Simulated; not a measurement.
# Ge2H3 (doublet): from Hartree-Fock to the top rungs at distance Ge1–H3 = 5.378 Å, cc-pVDZ

Aim: climb from Hartree-Fock through coupled cluster and multireference methods for Ge2H3 (doublet) at one geometry and basis, and see what each rung misses.

Computed with an electronic-structure code, Gaussian basis. Level: cc-pVDZ, core rule «outside noble gas», up to 28 orbitals frozen.

Plan: UHF; CCSD(T) on ROHF; CCSD(T) on UHF; BCCD(T) on ROHF; CISD; CCSDT(Q) on ROHF; CCSDT(Q) on UHF; CASSCF and MRCISD+Q, 3 electrons in 3 orbitals; CASSCF and NEVPT2, 3 electrons in 3 orbitals.

25 further runs of the same task are left out: 1 for a known fault of the program, 1 for a mislabelled method, 15 that didn't finish, 8 set aside as unsound or not needed.

## (1) The geometry

The geometry derives from a PBE0/def2-TZVP stationary point (not a proven minimum). One bond is set to the value named and the two fragments are kept rigid. No spin-orbit coupling is included. The filled d shell of Ge may be among the frozen orbitals whatever the setting's name suggests; the logs give the count.

5 atoms, charge 0, spin multiplicity 2.

Atoms are counted from 1 here; the program's logs count them from 0.

Bond lengths: Ge1–Ge2 2.405 Å, Ge1–H4 1.548 Å, Ge2–H5 1.595 Å. Angles: Ge2–Ge1–H4 123.8°, Ge1–Ge2–H5 87.5°.

In the tables R marks a restricted open-shell determinant and U an unrestricted one; 'pair' is the active space of 3 electrons in 3 orbitals; energies count from the table's Hartree-Fock row.

## (2) UHF

The input, in.yaml:

```yaml
crystal:
  periodic: [false, false, false]
  atoms:
    - {symbol: Ge, position_ang: [0.000000, -0.007095, 1.164919]}
    - {symbol: Ge, position_ang: [0.000000, -0.054618, -1.239682]}
    - {symbol: H, position_ang: [0.000000, 4.182784, 4.536536]}
    - {symbol: H, position_ang: [0.000000, -1.275521, 2.052295]}
    - {symbol: H, position_ang: [0.000000, 1.540244, -1.200781]}
basis:
  gaussian: {orbitals: cc-pVDZ}
magnetization: {spin_polarized: true, initial_magnetization: 1}
hamiltonian: {xc: hf}
output: {orbitals: {seedname: orbitals}}
```

The run is started by

```sh
$ dft run in.yaml --threads 1 --pin off --events-out ev --progress --plain --max-ram 2393MiB
```

What it wrote:

```text
Functional definition: HF
  name "HF"
  cite "Fock, Z. Phys. 61, 126 (1930) doi:10.1007/BF01340294"
  parent pbe
  exchange = exact_x
  correlation = 0
785 factors; integrals over basis functions are off by at most 1.2e-3 eV
mean field evaluation 1: about -112981.0427 eV, gradient 1.1e1 eV
mean field evaluation 2: about -112981.0461 eV, gradient 1.1e1 eV
mean field evaluation 4: about -112982.0130 eV, gradient 7.9e0 eV
mean field evaluation 8: about -112984.4867 eV, gradient 1.2e0 eV
mean field evaluation 16: about -112989.0313 eV, gradient 1.2e-2 eV
mean field evaluation 32: about -112988.4556 eV, gradient 9.4e-5 eV
mean field evaluation 64: about -112986.4206 eV, gradient 5.6e0 eV
mean field evaluation 96: about -112984.6630 eV, gradient 1.1e1 eV
mean field evaluation 128: about -112988.8254 eV, gradient 2.8e-5 eV
mean field evaluation 160: about -112987.6926 eV, gradient 1.1e-1 eV
mean field evaluation 192: about -112986.5721 eV, gradient 4.3e0 eV
mean field evaluation 224: about -112985.5891 eV, gradient 2.8e0 eV
mean field evaluation 256: about -112984.4830 eV, gradient 1.2e0 eV
mean field -112989.03129895 eV, -4152.2703135201 hartree, gradient 2.2e-5 eV, S^2 1.771781; 8 other end points of the search recorded, 0 dependent functions left out
reference -112989.03129895 eV, -4152.2703135201 hartree; 34, 33 occupied and 35, 36 virtual orbitals, 785 factors
Total energy: -112989.03129895 eV, -4152.2703135201 hartree
```

Wall time 14 s (1 thread of AMD EPYC 9R14, shared host).

From the report: ⟨S²⟩ of the determinant 1.772 (pure doublet: 0.75). The determinant is far from a pure spin state, so its energy mixes those of several spin states (harmless only where they are near-degenerate, as at dissociation).

## (3) CCSD(T) on ROHF

in.yaml: that of step 2 with these lines changed.

```diff
@@ -10,4 +10,3 @@
   gaussian: {orbitals: cc-pVDZ}
-magnetization: {spin_polarized: true, initial_magnetization: 1}
-hamiltonian: {xc: hf}
-output: {orbitals: {seedname: orbitals}}
+magnetization: {spin_polarized: false, initial_magnetization: 1}
+correlation: {method: ccsd_t, electrons: outside_noble_gas}
```

Same command.

What it wrote, shortened:

```text
Functional definition: HF
  name "HF"
  cite "Fock, Z. Phys. 61, 126 (1930) doi:10.1007/BF01340294"
  parent pbe
[...]
785 factors; integrals over basis functions are off by at most 1.2e-3 eV
[...]
mean field -112987.78165450 eV, -4152.2243899338 hartree, gradient 1.6e-6 eV, S^2 0.750000; 13 other end points of the search recorded, 0 dependent functions left out
[...]
determinant -112987.78165450 eV, -4152.2243899338 hartree, with singles and doubles -112993.35544995 eV, -4152.4292231386 hartree
determinant -112987.69401171 eV, -4152.2211691208 hartree, with singles and doubles -112993.58181855 eV, -4152.4375420313 hartree
determinant -112987.60431358 eV, -4152.2178727751 hartree, with singles and doubles -112992.74924236 eV, -4152.4069454204 hartree
determinant -112984.46236247 eV, -4152.1024082015 hartree, with singles and doubles -112992.42162412 eV, -4152.3949056721 hartree
[...]
determinant -112984.19897789 eV, -4152.0927289967 hartree, with singles and doubles -112992.28748263 eV, -4152.3899760634 hartree
determinant -112987.78165450 eV, -4152.2243899338 hartree, with singles and doubles -112993.59461309 eV, -4152.4380122218 hartree
determinant -112987.69401171 eV, -4152.2211691208 hartree, with singles and doubles -112993.58220417 eV, -4152.4375562023 hartree
unrestricted determinant -112989.03129895 eV, -4152.2703135201 hartree, S^2 1.7718
28 core orbitals not correlated: weight in the atoms' cores, before any rotation towards them, 1.000 or more for the frozen orbitals, at most 0.000 for the correlated occupied ones
reference -112987.69401171 eV, -4152.2211691208 hartree; 6, 5 occupied and 35, 36 virtual orbitals, 785 factors
second order -4.90935644 eV of doubles, -0.00000037 eV of singles
cycle   1  -5.88819387 eV  change   -1.4e-6 eV  update   2.3e-6
perturbative correction -0.34822468 eV, -0.0127970211 hartree
Total energy: -112993.93043026 eV, -4152.4503532753 hartree
```

Run time: 42 s. Hardware: 1 thread of AMD EPYC 9R14, shared host.

From the report: correlation -6.2364 eV; T1 0.041; largest double amplitude 0.19.

## (4) CCSD(T) on UHF

in.yaml: that of step 3 with these lines changed.

```diff
@@ -10,3 +10,3 @@
   gaussian: {orbitals: cc-pVDZ}
-magnetization: {spin_polarized: false, initial_magnetization: 1}
+magnetization: {spin_polarized: true, initial_magnetization: 1}
 correlation: {method: ccsd_t, electrons: outside_noble_gas}
```

Launched as before.

What it wrote, shortened:

```text
Functional definition: HF
  name "HF"
  cite "Fock, Z. Phys. 61, 126 (1930) doi:10.1007/BF01340294"
  parent pbe
[...]
785 factors; integrals over basis functions are off by at most 1.2e-3 eV
[...]
mean field -112989.03129895 eV, -4152.2703135201 hartree, gradient 2.5e-6 eV, S^2 1.771781; 29 other end points of the search recorded, 0 dependent functions left out
determinant -112989.03129895 eV, -4152.2703135201 hartree, with singles and doubles -112993.93462502 eV, -4152.4505074297 hartree
determinant -112988.96736810 eV, -4152.2679641048 hartree, with singles and doubles -112993.73391800 eV, -4152.4431315829 hartree
determinant -112988.82587064 eV, -4152.2627641693 hartree, with singles and doubles -112993.70560767 eV, -4152.4420911972 hartree
determinant -112988.82536325 eV, -4152.2627455228 hartree, with singles and doubles -112993.70506093 eV, -4152.4420711049 hartree
[...]
determinant -112988.45558079 eV, -4152.2491562683 hartree, with singles and doubles -112993.47853408 eV, -4152.4337463968 hartree
determinant -112988.45538677 eV, -4152.2491491380 hartree, with singles and doubles -112993.47847545 eV, -4152.4337442424 hartree
determinant -112987.69401210 eV, -4152.2211691351 hartree, with singles and doubles -112993.58220324 eV, -4152.4375561684 hartree
determinant -112984.52605052 eV, -4152.1047486944 hartree, with singles and doubles -112992.38966892 eV, -4152.3937313404 hartree
28 core orbitals not correlated: weight in the atoms' cores, before any rotation towards them, 1.000 or more for the frozen orbitals, at most 0.000 for the correlated occupied ones
reference -112989.03129895 eV, -4152.2703135201 hartree; 6, 5 occupied and 35, 36 virtual orbitals, 785 factors
second order -3.89089788 eV of doubles, -0.00000000 eV of singles
cycle   1  -4.90564767 eV  change   -2.1e-6 eV  update   4.0e-6
perturbative correction -0.18253847 eV, -0.0067081650 hartree
Total energy: -112994.11948508 eV, -4152.4573009117 hartree
```

Run time: 62 s. Hardware: 1 thread of AMD EPYC 9R14, shared host.

From the report: ⟨S²⟩ of the determinant 1.772 (pure doublet: 0.75); correlation -5.0882 eV; T1 0.034; largest double amplitude 0.11. The determinant is far from a pure spin state, so its energy mixes those of several spin states (harmless only where they are near-degenerate, as at dissociation).

## (5) BCCD(T) on ROHF

in.yaml: that of step 4 with these lines changed.

```diff
@@ -10,3 +10,3 @@
   gaussian: {orbitals: cc-pVDZ}
-magnetization: {spin_polarized: true, initial_magnetization: 1}
-correlation: {method: ccsd_t, electrons: outside_noble_gas}
+magnetization: {spin_polarized: false, initial_magnetization: 1}
+correlation: {method: bccd_t, electrons: outside_noble_gas}
```

Same command.

What it wrote, shortened:

```text
Functional definition: HF
  name "HF"
  cite "Fock, Z. Phys. 61, 126 (1930) doi:10.1007/BF01340294"
  parent pbe
[...]
785 factors; integrals over basis functions are off by at most 1.2e-3 eV
[...]
mean field -112987.78165450 eV, -4152.2243899338 hartree, gradient 1.6e-6 eV, S^2 0.750000; 13 other end points of the search recorded, 0 dependent functions left out
[...]
determinant -112987.78165450 eV, -4152.2243899338 hartree, with singles and doubles -112993.35544995 eV, -4152.4292231386 hartree
determinant -112987.69401171 eV, -4152.2211691208 hartree, with singles and doubles -112993.58181855 eV, -4152.4375420313 hartree
determinant -112987.60431358 eV, -4152.2178727751 hartree, with singles and doubles -112992.74924236 eV, -4152.4069454204 hartree
determinant -112984.46236247 eV, -4152.1024082015 hartree, with singles and doubles -112992.42162412 eV, -4152.3949056721 hartree
[...]
determinant -112984.19897789 eV, -4152.0927289967 hartree, with singles and doubles -112992.28748263 eV, -4152.3899760634 hartree
determinant -112987.78165450 eV, -4152.2243899338 hartree, with singles and doubles -112993.59461309 eV, -4152.4380122218 hartree
determinant -112987.69401171 eV, -4152.2211691208 hartree, with singles and doubles -112993.58220417 eV, -4152.4375562023 hartree
unrestricted determinant -112989.03129895 eV, -4152.2703135201 hartree, S^2 1.7718
28 core orbitals not correlated: weight in the atoms' cores, before any rotation towards them, 1.000 or more for the frozen orbitals, at most 0.000 for the correlated occupied ones
reference -112987.69401171 eV, -4152.2211691208 hartree; 6, 5 occupied and 35, 36 virtual orbitals, 785 factors
second order -4.90935644 eV of doubles, -0.00000037 eV of singles
cycle   1  -5.83564373 eV  change    5.3e-2 eV  update   1.9e-2
[...]
cycle  11  -5.84692908 eV  change    5.7e-6 eV  update   4.6e-6
perturbative correction -0.38509087 eV, -0.0141518284 hartree
Total energy: -112993.92603166 eV, -4152.4501916298 hartree
```

It took 36 s on 1 thread of AMD EPYC 9R14, shared host.

From the report: correlation -6.2320 eV; largest double amplitude 0.19.

[end of part 1 of 2]
